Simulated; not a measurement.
# Th3P4: field gradients as cell or settings change, part 2 of 4

More tests of how the quadrupolar parameters of Th3P4 respond to changes of cell, atoms or settings. The cell is an entry of the Crystallography Open Database (COD). Its positions were relaxed in an earlier run. Planned: a check of lower_state_search with ecutwfc; a check of xc with algorithm; a check of ecutrho_ratio with xc; z stretched by -3 %.

DFT, r2SCAN, plane-wave PAW, default files, scalar-relativistic, as far as a step names no other.

## 3. A check on settings: hamiltonian.xc = lda, scf.algorithm = density_mixing

input.yaml

```yaml
crystal:
  lattice:
    - [-4.3085, 4.3085, 4.3085]
    - [4.3085, -4.3085, 4.3085]
    - [4.3085, 4.3085, -4.3085]
  atoms:
    - { symbol: Th, position: [0.25, 0.625, 0.375] }
    - { symbol: Th, position: [0.375, 0.25, 0.625] }
    - { symbol: Th, position: [0.75, 0.875, 0.125] }
    - { symbol: Th, position: [0.125, 0.75, 0.875] }
    - { symbol: Th, position: [0.625, 0.375, 0.25] }
    - { symbol: Th, position: [0.875, 0.125, 0.75] }
    - { symbol: P, position: [0.1565712402, 0.1565712402, 0.1565712402] }
    - { symbol: P, position: [0.8434287598, 0.5, 0.0] }
    - { symbol: P, position: [0.5, 0.0, 0.3434287598] }
    - { symbol: P, position: [0.0, 0.8434287598, 0.5] }
    - { symbol: P, position: [0.3434287598, 0.5, 0.0] }
    - { symbol: P, position: [0.6565712402, 0.6565712402, 0.6565712402] }
    - { symbol: P, position: [0.0, 0.3434287598, 0.5] }
    - { symbol: P, position: [0.5, 0.0, 0.8434287598] }
kpoints:
  mp_grid: { grid: [4, 4, 4] }
scf:
  occupations: { method: fermi_dirac, width: 0.02 }
  algorithm: density_mixing
hamiltonian:
  xc: lda
  pseudopotentials: { kind: paw }
output:
  forces: true
  stress: true
  populations: true
  efg: { contact_densities: true }
```

Command:

```bash
> dft run input.yaml --threads 1 --pin off --max-ram 3072MiB --backend cpu --events-out ev --progress --plain --runs-dir out
```

Log:

```text
Warning: RAYON_NUM_THREADS=1 ignored (pool sized by the plan → 1); use --threads N
Th: projections on atomic orbitals take those of the free atom [Xe 4f14 5d10] 5f0 6s2 6p6 6d2 7s2, of charge +0.00 (hamiltonian.pseudopotentials.projection_atoms); the dataset's partial waves leave at most 9.8e-5 of an orbital's norm unspanned inside its sphere
Th: output.efg is read without spin–orbit coupling, which moves field gradients at and beside such atoms by some per cent and up to a factor of two; PAW files take it under magnetization.noncollinear and magnetization.spin_orbit
Engine: dft, x86_64-unknown-linux-gnu
Pseudopotentials: kind: paw
Pseudopotential: Th, paw, valence charge 12, recommended cutoff 420 eV (normal), Th.paw
Pseudopotential: P, paw, valence charge 5, recommended cutoff 420 eV (normal), P.paw
Functional definition: SPW92
  exchange = slater_x
  correlation = pw_c
Crystal: 14 atoms, lattice volume = 319.918 Å³
Basis set: ecut = 420 eV, 6339 PW (Γ)
Bands: 70, of which v1, the nominal top of the filled ones, is band 56 counted from 1 (55 counted from 0)
Symmetry: 24 space group operations
Space group: I-43d (ITA 220), of the structure as read, at distance tolerance 6.8e-5 Å
k-points: 8 of 64 (time reversal used)
Non-local potential: Th, projectors of the file, l = 0: 3, l = 1: 2, l = 2: 2, l = 3: 3
Non-local potential: P, projectors of the file, l = 0: 2, l = 1: 2, l = 2: 2
PAW form: soft (Blöchl's): semilocal exchange-correlation on the pseudo side does not see the compensation charge
PAW frozen core: Th, regenerated for the run's functional, and the local potential with it (the file was generated under x = pbe(κ = 0.804, μ = 0.2195149727645171), c = pbe(β = 0.06672455060314922))
PAW frozen core: P, regenerated for the run's functional, and the local potential with it (the file was generated under x = pbe(κ = 0.804, μ = 0.2195149727645171), c = pbe(β = 0.06672455060314922))
PAW one-centre angular grid: Th, 590 points (default); XC on 64 Gauss nodes
PAW one-centre angular grid: P, 110 points (default); XC on 64 Gauss nodes
Initial density: superposition of atomic densities (neutral atoms: chi_scale 0, normalization atom), corrected by the library's trained network
Initial wavefunctions: pseudopotential atomic-orbital guess
Functional: x = slater, c = lda
SCF iter   1: F=—  HF=-83062.348175 eV  |F-HF|=—  |Δ(HF+E_count)|=         —  Δρ=6.67e-3  dr2=5.70e-2  ethr=1.77e-3  ⟨swp⟩=7.6  Hψ=2801  notcnv=0  defer=3
preconditioner: auto → Resta (q_TF=auto, 2.290 Å⁻¹)  ε∞=5.0  [insulator: Δε(μ)=0.191 eV  Ē_g=10.316 eV  σ=0.020 eV  W_gap=0.97  n_scr=54 (ndim 8)  ℏωp=20.8 eV  f_vac=0.000  D(μ)=0.15/eV (n_scr^D=0)  ε∞_Penn≈5.0]
SCF iter   2: F=—  HF=-83062.334862 eV  |F-HF|=—  |Δ(HF+E_count)|=   1.33e-2  Δρ=3.56e-3  dr2=1.44e-2  ethr=5.09e-5  ⟨swp⟩=4.5  Hψ=1205  notcnv=0  defer=65
SCF iter   3: F=—  HF=-83062.335713 eV  |F-HF|=—  |Δ(HF+E_count)|=   8.50e-4  Δρ=4.41e-4  dr2=5.13e-4  ethr=1.29e-5  ⟨swp⟩=3.0  Hψ=796  notcnv=0  defer=65
SCF iter   4: F=—  HF=-83062.335684 eV  |F-HF|=—  |Δ(HF+E_count)|=   2.82e-5  Δρ=8.17e-5  dr2=2.03e-5  ethr=4.58e-7  ⟨swp⟩=2.0  Hψ=687  notcnv=0  defer=65
SCF iter   5: F=—  HF=-83062.335555 eV  |F-HF|=—  |Δ(HF+E_count)|=   1.29e-4  Δρ=2.04e-5  dr2=9.57e-7  ethr=1.81e-8  ⟨swp⟩=2.9  Hψ=921  notcnv=0  defer=65
SCF iter   6: F=-83062.335555 eV  HF=-83062.335555 eV  |F-HF|=9.56e-9  |Δ(HF+E_count)|=   1.97e-8  Δρ=2.72e-6  dr2=3.03e-8  ethr=8.93e-11  ⟨swp⟩=19.6  Hψ=3174  notcnv=0
SCF 1 converged in 6 iterations: F = -83062.335555 eV  dr2 = 3.03e-8
SCF converged after 6 iterations
Free energy (F): -83062.335555 eV
Harris-Foulkes:  -83062.335555 eV  (|F-HF|=9.56e-9)
Internal energy: -83062.335196 eV  (E = F + TS)
E sigma→0 (E₀):  -83062.335375 eV
Entropy (-TS):   -0.000359 eV (-0.026 meV/atom)
Fermi energy:    12.460221 eV
--- Per-component energies (eV) ---
  E_band       = 57.694590
  E_kinetic    = 1924.587003
  E_local      = -2347.598965  (includes V_loc(G=0)·N_el)
  E_nonlocal   = 1253.144586
  E_hartree    = 579.605079
  E_xc         = -2815.508587
  E_vxc        = -1570.885524  (∫ρ·V_xc dr)
  E_paw        = -74461.877946  (= ΣΔE_a)
  E_vpaw       = -360.760142  (= ΣTr[D̂ρ^β])
  E_aug_tail   = 0.000020  (compensation charges beyond the density's cutoff)
  E_ewald      = -7197.070471
  E_core_change = 2.384086  (= ΣΔE_core)
  E_smearing   = -0.000359  (= −TS)
  E_closure    = -0.000000  (closes the sum)
  Σ components = -83062.335555   (vs F -83062.335555, Δ=0.00e0)
--- Forces (eV/Å), atoms counted from 1 ---
  atom   1  Th     0.00000000     0.00000000    -0.00000000
  atom   2  Th     0.00000000     0.00000000     0.00000000
  atom   3  Th     0.00000000    -0.00000000    -0.00000000
  atom   4  Th    -0.00000000    -0.00000000     0.00000000
  atom   5  Th     0.00000000    -0.00000000     0.00000000
  atom   6  Th     0.00000000     0.00000000    -0.00000000
  atom   7  P      0.04760512     0.04760512     0.04760512
  atom   8  P      0.04760512    -0.04760512    -0.04760512
  atom   9  P     -0.04760512    -0.04760512     0.04760512
  atom  10  P     -0.04760512     0.04760512    -0.04760512
  atom  11  P      0.04760512    -0.04760512    -0.04760512
  atom  12  P      0.04760512     0.04760512     0.04760512
  atom  13  P     -0.04760512     0.04760512    -0.04760512
  atom  14  P     -0.04760512    -0.04760512     0.04760512
  max |Σ_I F_I| component: 1.67e-16 eV/Å
--- Stress (GPa, compression-positive) ---
       -4.124100       0.000000       0.000000
       -0.000000      -4.124100       0.000000
        0.000000       0.000000      -4.124100
  P = ⅓ Tr σ = -4.1241 GPa (-41.241 kbar)
--- PAW observables at the nuclei: V_zz in 10²¹ V/m², potentials from the cell's mean, atoms counted from 1 ---
  atom   1  Th V_zz =    +2.888076   η = 0.0000   by run symmetry: allowed
            electrostatic potential = -20418.549541 V   contact ρ = 30952390.127739 e/Å³
  atom   2  Th V_zz =    +2.888076   η = 0.0000   by run symmetry: allowed
            electrostatic potential = -20418.549541 V   contact ρ = 30952390.127739 e/Å³
  atom   3  Th V_zz =    +2.888076   η = 0.0000   by run symmetry: allowed
            electrostatic potential = -20418.549541 V   contact ρ = 30952390.127739 e/Å³
  atom   4  Th V_zz =    +2.888076   η = 0.0000   by run symmetry: allowed
            electrostatic potential = -20418.549541 V   contact ρ = 30952390.127739 e/Å³
  atom   5  Th V_zz =    +2.888076   η = 0.0000   by run symmetry: allowed
            electrostatic potential = -20418.549541 V   contact ρ = 30952390.127739 e/Å³
  atom   6  Th V_zz =    +2.888076   η = 0.0000   by run symmetry: allowed
            electrostatic potential = -20418.549541 V   contact ρ = 30952390.127739 e/Å³
  atom   7  P  V_zz =    -0.587850   η = 0.0000   by run symmetry: allowed
            electrostatic potential = -1503.293208 V   contact ρ = 15880.941366 e/Å³
  atom   8  P  V_zz =    -0.587850   η = 0.0000   by run symmetry: allowed
            electrostatic potential = -1503.293208 V   contact ρ = 15880.941366 e/Å³
  atom   9  P  V_zz =    -0.587850   η = 0.0000   by run symmetry: allowed
            electrostatic potential = -1503.293208 V   contact ρ = 15880.941366 e/Å³
  atom  10  P  V_zz =    -0.587850   η = 0.0000   by run symmetry: allowed
            electrostatic potential = -1503.293208 V   contact ρ = 15880.941366 e/Å³
  atom  11  P  V_zz =    -0.587850   η = 0.0000   by run symmetry: allowed
            electrostatic potential = -1503.293208 V   contact ρ = 15880.941366 e/Å³
  atom  12  P  V_zz =    -0.587850   η = 0.0000   by run symmetry: allowed
            electrostatic potential = -1503.293208 V   contact ρ = 15880.941366 e/Å³
  atom  13  P  V_zz =    -0.587850   η = 0.0000   by run symmetry: allowed
            electrostatic potential = -1503.293208 V   contact ρ = 15880.941366 e/Å³
  atom  14  P  V_zz =    -0.587850   η = 0.0000   by run symmetry: allowed
            electrostatic potential = -1503.293208 V   contact ρ = 15880.941366 e/Å³
--- Band table (eV; the first three rows and the last of 8) ---
  k-point 0: bands = ["-26.7275", "-26.6870", "-26.6870", "-26.6870", "-26.6721", "-26.6721", "-5.1665", "-5.1665", "-5.1665", "-5.0384", "-5.0352", "-5.0352", "-5.0352", "-4.6401", "-4.6401", "-4.6401", "-4.5501", "-4.5501", "-4.3798", "-4.3798", "-4.3798", "-4.3524", "-4.3524", "-4.3524", "1.4656", "2.6516", "3.7305", "3.7305", "3.7305", "3.9395", "3.9395", "3.9395", "8.1914", "8.1914", "8.1914", "8.4094", "8.4094", "8.7254", "8.7254", "9.8716", "10.0680", "10.0680", "10.0680", "10.3870", "11.2176", "11.2176", "11.2176", "11.4853", "11.4853", "11.4853", "11.7353", "11.7353", "11.7353", "12.1613", "12.1613", "12.1613", "12.5340", "12.5340", "13.1415", "13.1415", "13.1415", "13.8896", "14.1830", "14.1830", "14.1830", "14.7229", "14.7229", "14.7229", "14.7710", "14.7710"]
  k-point 1: bands = ["-26.7208", "-26.6911", "-26.6877", "-26.6875", "-26.6735", "-26.6723", "-5.2023", "-5.1958", "-5.1205", "-5.1084", "-4.9486", "-4.9150", "-4.8583", "-4.7673", "-4.6836", "-4.6278", "-4.5629", "-4.5037", "-4.4388", "-4.4379", "-4.4347", "-4.3857", "-4.3588", "-4.3574", "1.8646", "2.7373", "3.5453", "3.5778", "3.6264", "3.7592", "3.7739", "3.8814", "7.9349", "8.1491", "8.6532", "8.7016", "8.9403", "9.0790", "9.3702", "9.7810", "9.8556", "9.9332", "10.0836", "10.4417", "10.7462", "10.9566", "10.9871", "11.0912", "11.3142", "11.3434", "11.4101", "11.5479", "11.7522", "11.7523", "11.8746", "12.3061", "12.9602", "13.1464", "13.2525", "13.3064", "13.3752", "13.9116", "14.1258", "14.2300", "14.2918", "14.4636", "14.6210", "14.6406", "14.7269", "14.8254"]
  k-point 2: bands = ["-26.7051", "-26.7051", "-26.6881", "-26.6881", "-26.6732", "-26.6732", "-5.2097", "-5.2097", "-5.0302", "-5.0302", "-4.9225", "-4.9225", "-4.7530", "-4.7530", "-4.7253", "-4.7253", "-4.5653", "-4.5653", "-4.4902", "-4.4902", "-4.4276", "-4.4276", "-4.3505", "-4.3505", "2.7200", "2.7200", "3.1355", "3.1355", "3.5394", "3.5394", "3.8108", "3.8108", "8.2389", "8.2389", "8.8666", "8.8666", "9.5074", "9.5074", "9.6828", "9.6828", "9.9307", "9.9307", "10.2294", "10.2294", "10.3477", "10.3477", "10.9547", "10.9547", "11.0523", "11.0523", "11.2963", "11.2963", "11.3891", "11.3891", "12.0783", "12.0783", "13.2955", "13.2955", "13.7897", "13.7897", "13.8474", "13.8474", "14.2168", "14.2168", "14.3281", "14.3281", "14.5132", "14.5132", "14.8992", "14.8992"]
  k-point 7: bands = ["-26.6888", "-26.6888", "-26.6888", "-26.6888", "-26.6888", "-26.6888", "-5.0160", "-5.0160", "-5.0160", "-5.0160", "-5.0160", "-5.0160", "-4.8618", "-4.8618", "-4.5394", "-4.5394", "-4.5394", "-4.5394", "-4.5059", "-4.5059", "-4.5059", "-4.5059", "-4.5059", "-4.5059", "3.1299", "3.1299", "3.1299", "3.1299", "3.1299", "3.1299", "3.9744", "3.9744", "8.7201", "8.7201", "8.7201", "8.7201", "8.7201", "8.7201", "9.4129", "9.4129", "9.4129", "9.4129", "9.4129", "9.4129", "11.0230", "11.0230", "11.0230", "11.0230", "11.0230", "11.0230", "11.4621", "11.4621", "12.3335", "12.3335", "12.3335", "12.3335", "13.9543", "13.9543", "13.9543", "13.9543", "13.9543", "13.9543", "14.5717", "14.5717", "14.5717", "14.5717", "14.5717", "14.5717", "14.5757", "14.5757"]
--- Löwdin populations: 14 sites ---
  site symbol       q [e]
     0     Th     11.7669
     1     Th     11.7669
     2     Th     11.7669
     3     Th     11.7669
     4     Th     11.7669
     5     Th     11.7669
     6      P      5.1295
     7      P      5.1295
     8      P      5.1295
     9      P      5.1295
    10      P      5.1295
    11      P      5.1295
    12      P      5.1295
    13      P      5.1295
  spilling = 0.003238 (of n_electrons = 112.000000)
```

Run time: 18 s. Hardware: 1 thread of an x86-64 CPU, shared host; peak memory 0.71 GiB.

The run ends with gap on the mesh 0.19 eV, largest force 0.082 eV/Å, pressure -4.1 GPa.

Beside the values of step 1 (V_zz in 10²¹ V/m²):

| site | atoms | V_zz, r2SCAN relaxed | V_zz, new settings | η, r2SCAN relaxed | η, new settings |
| --- | --- | --- | --- | --- | --- |
| Th | 1, 2, 3, … | 2.42 | 2.89 | 0.00 | 0.00 |
| P | 7, 8, 9, … | -0.48 | -0.59 | 0.00 | 0.00 |

The sizes of the gradients above 0.15 moved by 24 % at P (-0.48 to -0.59).

(Continued in part 3 of 4.)
